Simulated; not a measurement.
**K5Sb4: one candidate structure**

Where does K5Sb4 go from the start given, structure listed in a database for this formula (Cm, No. 8)?

Program: an electronic-structure code. Level of theory: DFT PBE, scalar-relativistic, plane waves, PAW. These are calculated values, not measurements.

**1. Starting point**

The structure is monoclinic, space group Cm (No. 8). Conventional cell: a = 12.538 Å, b = 5.532 Å, c = 11.393 Å, α = 90.00°, β = 111.70°, γ = 90.00°. Around K (site symmetry m) lie 7 Sb at 3.69 to 3.78 Å and 3 K at 4.13 to 4.27 Å. Around K (site symmetry m) lie 7 Sb at 3.69 to 3.78 Å and 3 K at 4.07 to 4.13 Å. K (site symmetry m) is surrounded by 6 Sb at 3.75 to 3.79 Å and 4 K at 4.07 to 4.28 Å. Around K (site symmetry m) lie 6 Sb at 3.69 to 3.84 Å and 4 K at 3.97 to 4.26 Å. K (site symmetry m) has 4 Sb at 3.58 to 3.59 Å and 8 K at 3.97 to 4.28 Å as nearest neighbours. Sb (site symmetry m) is surrounded by 1 Sb at 2.83 Å. Sb (site symmetry m) has 2 Sb at 2.83 to 2.87 Å as nearest neighbours. Only part of the 9 independent sites is listed.

As a file:

```cif
data_structure
_symmetry_space_group_name_H-M 'P 1'
_symmetry_Int_Tables_number 1
_cell_length_a 6.8523
_cell_length_b 6.8523
_cell_length_c 11.3935
_cell_angle_alpha 109.774
_cell_angle_beta 109.774
_cell_angle_gamma 47.615
_cell_volume 367.13
loop_
_atom_site_label
_atom_site_type_symbol
_atom_site_fract_x
_atom_site_fract_y
_atom_site_fract_z
_atom_site_occupancy
K1 K 0.89946 0.89946 0.10959 1
K2 K 0.10060 0.10060 0.89346 1
K3 K 0.24801 0.24801 0.33454 1
K4 K 0.75819 0.75819 0.66675 1
K5 K 0.02060 0.02060 0.51281 1
Sb1 Sb 0.54312 0.54312 0.32410 1
Sb2 Sb 0.45539 0.45539 0.67523 1
Sb3 Sb 0.60485 0.60485 0.10931 1
Sb4 Sb 0.39477 0.39477 0.89151 1
```

**2. Probe: one point at the start**

File input.yaml:

```yaml
crystal:
  lattice:
    - [6.269179, -2.766012, 0.0]
    - [6.269179, 2.766012, 0.0]
    - [-4.213131, 0.0, 10.585867]
  atoms:
    - { symbol: K, position: [0.899462, 0.899462, 0.109594] }
    - { symbol: K, position: [0.100604, 0.100604, 0.893465] }
    - { symbol: K, position: [0.248007, 0.248007, 0.334542] }
    - { symbol: K, position: [0.758188, 0.758188, 0.666753] }
    - { symbol: K, position: [0.020605, 0.020605, 0.512807] }
    - { symbol: Sb, position: [0.543122, 0.543122, 0.324096] }
    - { symbol: Sb, position: [0.455392, 0.455392, 0.67523] }
    - { symbol: Sb, position: [0.604853, 0.604853, 0.109306] }
    - { symbol: Sb, position: [0.394767, 0.394767, 0.891507] }
basis:
  ecutwfc: 420
kpoints:
  mp_grid: { grid: [4, 4, 2] }
hamiltonian:
  xc: pbe
scf:
  occupations: { method: gaussian, width: 0.1 }
  lower_state_search: "off"
output:
  forces: true
  stress: true
  eigenvalues: true
```

Started as:

```bash
dft run input.yaml --threads 4 --pin off --max-ram 10240MiB --backend cpu --events-out ev --progress --plain --runs-dir out
```

The program printed, cut to the lines that bear on the results:

```text
[...]
SCF converged after 8 iterations
Free energy (F): -33630.873319 eV
[...]
E sigma→0 (E₀):  -33630.865029 eV
Entropy (-TS):   -0.016581 eV (-1.842 meV/atom)
Fermi energy:    4.862139 eV
[...]
--- Forces (eV/Å), atoms counted from 1 ---
  atom   1  K     -0.00295182    -0.00000000     0.02087192
  atom   2  K     -0.00307290    -0.00000000     0.00324406
  atom   3  K      0.01509957    -0.00000000    -0.00349528
  atom   4  K      0.02967496     0.00000000     0.00586265
  atom   5  K     -0.05365611     0.00000000    -0.04869212
  atom   6  Sb     0.01211392     0.00000000     0.01242464
  atom   7  Sb    -0.00093308    -0.00000000     0.00702743
  atom   8  Sb    -0.00030202    -0.00000000     0.00685343
[...]
--- Stress (GPa, compression-positive) ---
       -0.012404       0.000000       0.013229
        0.000000       0.111668       0.000000
        0.013229       0.000000      -0.021161
  P = ⅓ Tr σ = 0.0260 GPa (0.260 kbar)
--- Band table (eV; the first three rows and the last of 14) ---
[...]
```

It took 7.7 s on 4 threads of Intel Xeon Platinum 8488C (Sapphire Rapids), shared host; peak memory 0.93 GiB.

The probe gives pressure 0.0 GPa, largest force 0.07 eV/Å, gap on this mesh none (metal). The gap decides the next run's mesh: 8×8×4 points.

[end of part 1 of 3]
